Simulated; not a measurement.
# InGaAs2: tests of the settings

Aim, for InGaAs2: sweep the smearing width on a coarse mesh, then see how the level of the exchange-correlation grid moves the results.

Program: an electronic-structure code. Level of theory: DFT r2SCAN, scalar-relativistic, plane waves, PAW. These are calculated values, not measurements.

1 further run of the same task is left out (set aside as unsound or not needed). Runs told in other sessions of the task aren't counted.

### Step 1. Starting point

Symmetry: R3m, No. 160, trigonal system. The conventional cell has a = 4.229 Å, b = 4.229 Å, c = 20.702 Å, α = 90.00°, β = 90.00°, γ = 120.00°. In (site symmetry 3m) has 4 As at 2.62 to 2.68 Å in its first shell of neighbours. Ga (site symmetry 3m) is surrounded by 4 As at 2.48 to 2.56 Å. As (site symmetry 3m) has 1 Ga at 2.48 Å and 3 In at 2.62 Å in its first shell of neighbours. As (site symmetry 3m) has 3 Ga at 2.56 Å and 1 In at 2.68 Å in its first shell of neighbours.

As a file:

```cif
data_structure
_symmetry_space_group_name_H-M 'R3m:H'
_symmetry_Int_Tables_number 160
_cell_length_a 4.2288
_cell_length_b 4.2288
_cell_length_c 20.7015
_cell_angle_alpha 90.000
_cell_angle_beta 90.000
_cell_angle_gamma 120.000
_cell_volume 320.61
loop_
_atom_site_label
_atom_site_type_symbol
_atom_site_symmetry_multiplicity
_atom_site_Wyckoff_symbol
_atom_site_fract_x
_atom_site_fract_y
_atom_site_fract_z
_atom_site_occupancy
In1 In 3 a 0.33333 0.66667 0.29152 1
Ga1 Ga 3 a 0.00000 0.00000 0.12479 1
As1 As 3 a 0.00000 0.00000 0.00475 1
As2 As 3 a 0.33333 0.66667 0.16227 1
```

Source of the structure: the Materials Project (structure only). It is taken as it stands there.

### Step 2. The base input

Contents of input.yaml:

```yaml
crystal:
  lattice:
    - [2.1144150349, 1.2207580896, 6.9005105933]
    - [-2.1144150349, 1.2207580896, 6.9005105933]
    - [0.0, -2.4415161791, 6.9005105933]
  atoms:
    - { symbol: In, position: [0.624858, 0.624858, 0.624858] }
    - { symbol: Ga, position: [0.124789, 0.124789, 0.124789] }
    - { symbol: As, position: [0.00475, 0.00475, 0.00475] }
    - { symbol: As, position: [0.495604, 0.495604, 0.495604] }
basis:
  ecutwfc: 500
kpoints:
  mp_grid: { grid: [12, 12, 12] }
hamiltonian:
  xc: r2scan
scf:
  occupations: { method: gaussian, width: 0.1 }
output:
  forces: true
  stress: true
  eigenvalues: true
  populations: true
  write_density: true
  write_potential: true
  elf: true
  volumetric_format: npy
```

Its results, from an earlier run: -4783.1916 eV/atom at zero smearing, pressure -2.37 GPa, largest force 0.070 eV/Å, no gap on the mesh, in 7 SCF cycles and 64 s.

### Step 3. Smearing width on a coarse mesh: Gaussian 0.01 eV

input.yaml, as its differences from that of step 2:

```diff
@@ -13,3 +13,3 @@
 kpoints:
-  mp_grid: { grid: [12, 12, 12] }
+  mp_grid: { grid: [6, 6, 6] }
 hamiltonian:
@@ -17,3 +17,3 @@
 scf:
-  occupations: { method: gaussian, width: 0.1 }
+  occupations: { method: gaussian, width: 0.01 }
 output:
@@ -22,6 +22 @@
   eigenvalues: true
-  populations: true
-  write_density: true
-  write_potential: true
-  elf: true
-  volumetric_format: npy
```

Launch:

```bash
$ dft run input.yaml --threads 1 --pin off --max-ram 2560MiB --backend cpu --events-out ev --progress --plain --runs-dir out
```

The program printed, shortened:

```text
Warning: RAYON_NUM_THREADS=1 ignored (pool sized by the plan → 1); use --threads N
[...]
Pseudopotentials: kind: paw
Pseudopotential: In, paw, valence charge 13, recommended cutoff 500 eV (meta_gga), In.paw
Pseudopotential: Ga, paw, valence charge 13, recommended cutoff 500 eV (meta_gga), Ga.paw
Pseudopotential: As, paw, valence charge 15, recommended cutoff 500 eV (meta_gga), As.paw
Functional definition: r2SCAN
[...]
Crystal: 4 atoms, lattice volume = 106.869 Å³
Basis set: ecut = 500 eV, 2743 PW (Γ), FFT grids on a1−a3, a2−a3, a3, exchange–correlation on 128×128×216 points (64 copies of the dense FFT grid, shifted against one another)
Bands: 34, of which v1, the nominal top of the filled ones, is band 28 counted from 1 (27 counted from 0)
Symmetry: 6 space group operations
Space group: R3m (ITA 160), of the structure as read, at distance tolerance 4.7e-5 Å
k-points: 32 of 216 (time reversal used)
[...]
SCF iter   1: F=—  HF=-19132.737692 eV  |F-HF|=—  |Δ(HF+E_count)|=         —  Δρ=6.90e-3  dr2=2.71e-2  dr2_τ=1.10e-2  ethr=1.77e-3  ⟨swp⟩=6.2  Hψ=4387  notcnv=0
[...]
SCF iter   8: F=-19132.747599 eV  HF=-19132.747599 eV  |F-HF|=1.17e-8  |Δ(HF+E_count)|=   9.29e-8  Δρ=3.20e-6  dr2=1.78e-8  dr2_τ=1.56e-10  ethr=1.79e-10  ⟨swp⟩=7.5  Hψ=4478  notcnv=0
[...]
SCF converged after 8 iterations
Free energy (F): -19132.747599 eV
[...]
E sigma→0 (E₀):  -19132.747572 eV
Entropy (-TS):   -0.000055 eV (-0.014 meV/atom)
Fermi energy:    7.020932 eV
[...]
--- Forces (eV/Å), atoms counted from 1 ---
  atom   1  In     0.00000000    -0.00000000    -0.01797671
  atom   2  Ga     0.00000000    -0.00000000    -0.02847318
  atom   3  As     0.00000000     0.00000000     0.07033170
  atom   4  As     0.00000000    -0.00000000    -0.02389290
[...]
--- Stress (GPa, compression-positive) ---
       -2.368946       0.000000       0.000000
        0.000000      -2.368946       0.000000
        0.000000       0.000000      -2.259607
  P = ⅓ Tr σ = -2.3325 GPa (-23.325 kbar)
--- Band table (eV; the first three rows and the last of 32) ---
[...]
```

Run time: 9.4 s. Hardware: 1 thread of AMD EPYC 9R45 (Zen 5), shared host; peak memory 0.68 GiB.

Read-out: -4783.1869 eV/atom at zero smearing, pressure -2.33 GPa, largest force 0.070 eV/Å and no gap on the mesh.

### Step 4. Smearing width on a coarse mesh: Gaussian 0.05 eV

input.yaml, as its differences from that of step 3:

```diff
@@ -17,3 +17,3 @@
 scf:
-  occupations: { method: gaussian, width: 0.01 }
+  occupations: { method: gaussian, width: 0.05 }
 output:
```

Launch:

```bash
$ dft run input.yaml --threads 1 --pin off --max-ram 2560MiB --backend cpu --events-out ev --progress --plain --runs-dir out
```

The program printed, shortened:

```text
Warning: RAYON_NUM_THREADS=1 ignored (pool sized by the plan → 1); use --threads N
[...]
[... 5 set-up lines as earlier in the session ...]
[...]
Crystal: 4 atoms, lattice volume = 106.869 Å³
Basis set: ecut = 500 eV, 2743 PW (Γ), FFT grids on a1−a3, a2−a3, a3, exchange–correlation on 128×128×216 points (64 copies of the dense FFT grid, shifted against one another)
Bands: 34, of which v1, the nominal top of the filled ones, is band 28 counted from 1 (27 counted from 0)
[... 2 set-up lines as earlier in the session ...]
k-points: 32 of 216 (time reversal used)
[...]
SCF iter   1: F=—  HF=-19132.738279 eV  |F-HF|=—  |Δ(HF+E_count)|=         —  Δρ=6.92e-3  dr2=2.73e-2  dr2_τ=1.10e-2  ethr=1.77e-3  ⟨swp⟩=6.1  Hψ=4443  notcnv=0
[...]
SCF iter   7: F=-19132.747865 eV  HF=-19132.747865 eV  |F-HF|=4.75e-8  |Δ(HF+E_count)|=   1.21e-6  Δρ=7.84e-6  dr2=8.85e-8  dr2_τ=1.74e-9  ethr=1.79e-10  ⟨swp⟩=5.0  Hψ=4709  notcnv=0
[...]
SCF converged after 7 iterations
Free energy (F): -19132.747865 eV
[...]
E sigma→0 (E₀):  -19132.747685 eV
Entropy (-TS):   -0.000359 eV (-0.090 meV/atom)
Fermi energy:    7.032194 eV
[...]
--- Forces (eV/Å), atoms counted from 1 ---
  atom   1  In     0.00000000    -0.00000000    -0.01395980
  atom   2  Ga     0.00000000    -0.00000000    -0.02775164
  atom   3  As     0.00000000     0.00000000     0.06821516
  atom   4  As    -0.00000000    -0.00000000    -0.02652102
[...]
--- Stress (GPa, compression-positive) ---
       -2.370333       0.000000       0.000000
        0.000000      -2.370333       0.000000
        0.000000       0.000000      -2.281278
  P = ⅓ Tr σ = -2.3406 GPa (-23.406 kbar)
--- Band table (eV; the first three rows and the last of 32) ---
[...]
```

Wall time 8.5 s (1 thread of AMD EPYC 9R45 (Zen 5), shared host); peak memory 0.68 GiB.

Result: -4783.1869 eV/atom at zero smearing, pressure -2.34 GPa, largest force 0.068 eV/Å and no gap on the mesh.

### Step 5. Smearing width on a coarse mesh set to Gaussian 0.2 eV

input.yaml, as its differences from that of step 4:

```diff
@@ -17,3 +17,3 @@
 scf:
-  occupations: { method: gaussian, width: 0.05 }
+  occupations: { method: gaussian, width: 0.2 }
 output:
```

Launch:

```bash
$ dft run input.yaml --threads 1 --pin off --max-ram 2560MiB --backend cpu --events-out ev --progress --plain --runs-dir out
```

The program printed, shortened:

```text
Warning: RAYON_NUM_THREADS=1 ignored (pool sized by the plan → 1); use --threads N
[...]
[... 5 set-up lines as earlier in the session ...]
[...]
Crystal: 4 atoms, lattice volume = 106.869 Å³
Basis set: ecut = 500 eV, 2743 PW (Γ), FFT grids on a1−a3, a2−a3, a3, exchange–correlation on 128×128×216 points (64 copies of the dense FFT grid, shifted against one another)
Bands: 34, of which v1, the nominal top of the filled ones, is band 28 counted from 1 (27 counted from 0)
[... 2 set-up lines as earlier in the session ...]
k-points: 32 of 216 (time reversal used)
[...]
SCF iter   1: F=—  HF=-19132.739705 eV  |F-HF|=—  |Δ(HF+E_count)|=         —  Δρ=6.93e-3  dr2=2.72e-2  dr2_τ=1.10e-2  ethr=1.77e-3  ⟨swp⟩=5.3  Hψ=4265  notcnv=0
[...]
SCF iter   7: F=-19132.749239 eV  HF=-19132.749238 eV  |F-HF|=4.75e-8  |Δ(HF+E_count)|=   1.21e-6  Δρ=7.80e-6  dr2=8.74e-8  dr2_τ=1.67e-9  ethr=1.79e-10  ⟨swp⟩=4.9  Hψ=4785  notcnv=0
[...]
SCF converged after 7 iterations
Free energy (F): -19132.749239 eV
[...]
E sigma→0 (E₀):  -19132.748187 eV
Entropy (-TS):   -0.002104 eV (-0.526 meV/atom)
Fermi energy:    7.130615 eV
[...]
--- Forces (eV/Å), atoms counted from 1 ---
  atom   1  In     0.00000000    -0.00000000    -0.01449906
  atom   2  Ga     0.00000000    -0.00000000    -0.02743244
  atom   3  As     0.00000000     0.00000000     0.06837866
  atom   4  As    -0.00000000    -0.00000000    -0.02646194
[...]
--- Stress (GPa, compression-positive) ---
       -2.370463       0.000000       0.000000
        0.000000      -2.370463       0.000000
        0.000000       0.000000      -2.274688
  P = ⅓ Tr σ = -2.3385 GPa (-23.385 kbar)
--- Band table (eV; the first three rows and the last of 32) ---
[...]
```

It took 8.5 s on 1 thread of AMD EPYC 9R45 (Zen 5), shared host; peak memory 0.68 GiB.

This run gives -4783.1870 eV/atom at zero smearing, pressure -2.34 GPa, largest force 0.068 eV/Å and no gap on the mesh.

### Step 6. Smearing width on a coarse mesh set to Gaussian 0.4 eV

input.yaml, as its differences from that of step 5:

```diff
@@ -17,3 +17,3 @@
 scf:
-  occupations: { method: gaussian, width: 0.2 }
+  occupations: { method: gaussian, width: 0.4 }
 output:
```

Launch:

```bash
$ dft run input.yaml --threads 1 --pin off --max-ram 2560MiB --backend cpu --events-out ev --progress --plain --runs-dir out
```

The program printed, shortened:

```text
Warning: RAYON_NUM_THREADS=1 ignored (pool sized by the plan → 1); use --threads N
[...]
[... 5 set-up lines as earlier in the session ...]
[...]
Crystal: 4 atoms, lattice volume = 106.869 Å³
Basis set: ecut = 500 eV, 2743 PW (Γ), FFT grids on a1−a3, a2−a3, a3, exchange–correlation on 128×128×216 points (64 copies of the dense FFT grid, shifted against one another)
Bands: 34, of which v1, the nominal top of the filled ones, is band 28 counted from 1 (27 counted from 0)
[... 2 set-up lines as earlier in the session ...]
k-points: 32 of 216 (time reversal used)
[...]
SCF iter   1: F=—  HF=-19132.742574 eV  |F-HF|=—  |Δ(HF+E_count)|=         —  Δρ=6.88e-3  dr2=2.66e-2  dr2_τ=1.10e-2  ethr=1.77e-3  ⟨swp⟩=5.2  Hψ=3944  notcnv=0
[...]
SCF iter   7: F=-19132.752237 eV  HF=-19132.752237 eV  |F-HF|=4.60e-8  |Δ(HF+E_count)|=   1.20e-6  Δρ=7.64e-6  dr2=8.37e-8  dr2_τ=1.68e-9  ethr=1.79e-10  ⟨swp⟩=6.8  Hψ=5418  notcnv=0
[...]
SCF converged after 7 iterations
Free energy (F): -19132.752237 eV
[...]
E sigma→0 (E₀):  -19132.747726 eV
Entropy (-TS):   -0.009023 eV (-2.256 meV/atom)
Fermi energy:    7.296789 eV
[...]
--- Forces (eV/Å), atoms counted from 1 ---
  atom   1  In     0.00000000    -0.00000000    -0.02100705
  atom   2  Ga     0.00000000    -0.00000000    -0.01821930
  atom   3  As     0.00000000     0.00000000     0.07132652
  atom   4  As    -0.00000000    -0.00000000    -0.03211516
[...]
--- Stress (GPa, compression-positive) ---
       -2.346191       0.000000       0.000000
        0.000000      -2.346191       0.000000
        0.000000       0.000000      -2.264031
  P = ⅓ Tr σ = -2.3188 GPa (-23.188 kbar)
--- Band table (eV; the first three rows and the last of 32) ---
[...]
```

Run time: 8.7 s. Hardware: 1 thread of AMD EPYC 9R45 (Zen 5), shared host; peak memory 0.67 GiB.

Result: -4783.1869 eV/atom at zero smearing, pressure -2.32 GPa, largest force 0.071 eV/Å and no gap on the mesh.

### Step 7. What the smearing width on a coarse mesh changes

ΔE: energy per atom at zero smearing, less that of the base run (12×12×12 mesh through Γ, Gaussian smearing of 0.1 eV). Pressure is positive in compression.

| rule, width (eV) | ΔE (meV/atom) | ΔF, free energy (meV/atom) | pressure (GPa) | largest change of a force component (eV/Å) | SCF cycles | CPU time |
| --- | --- | --- | --- | --- | --- | --- |
| Gaussian 0.01 | 4.66 | 4.67 | -2.33 | 0.013 | 8 | 9.4 s |
| Gaussian 0.05 | 4.63 | 4.61 | -2.34 | 0.013 | 7 | 8.5 s |
| Gaussian 0.1 | 4.60 | 4.51 | -2.34 | 0.014 | 7 | 8.5 s |
| Gaussian 0.2 | 4.51 | 4.26 | -2.34 | 0.014 | 7 | 8.5 s |
| Gaussian 0.4 | 4.62 | 3.51 | -2.32 | 0.023 | 7 | 8.7 s |

The times were taken beside other jobs on the same host; read them as orders of magnitude.

[end of part 1 of 2]
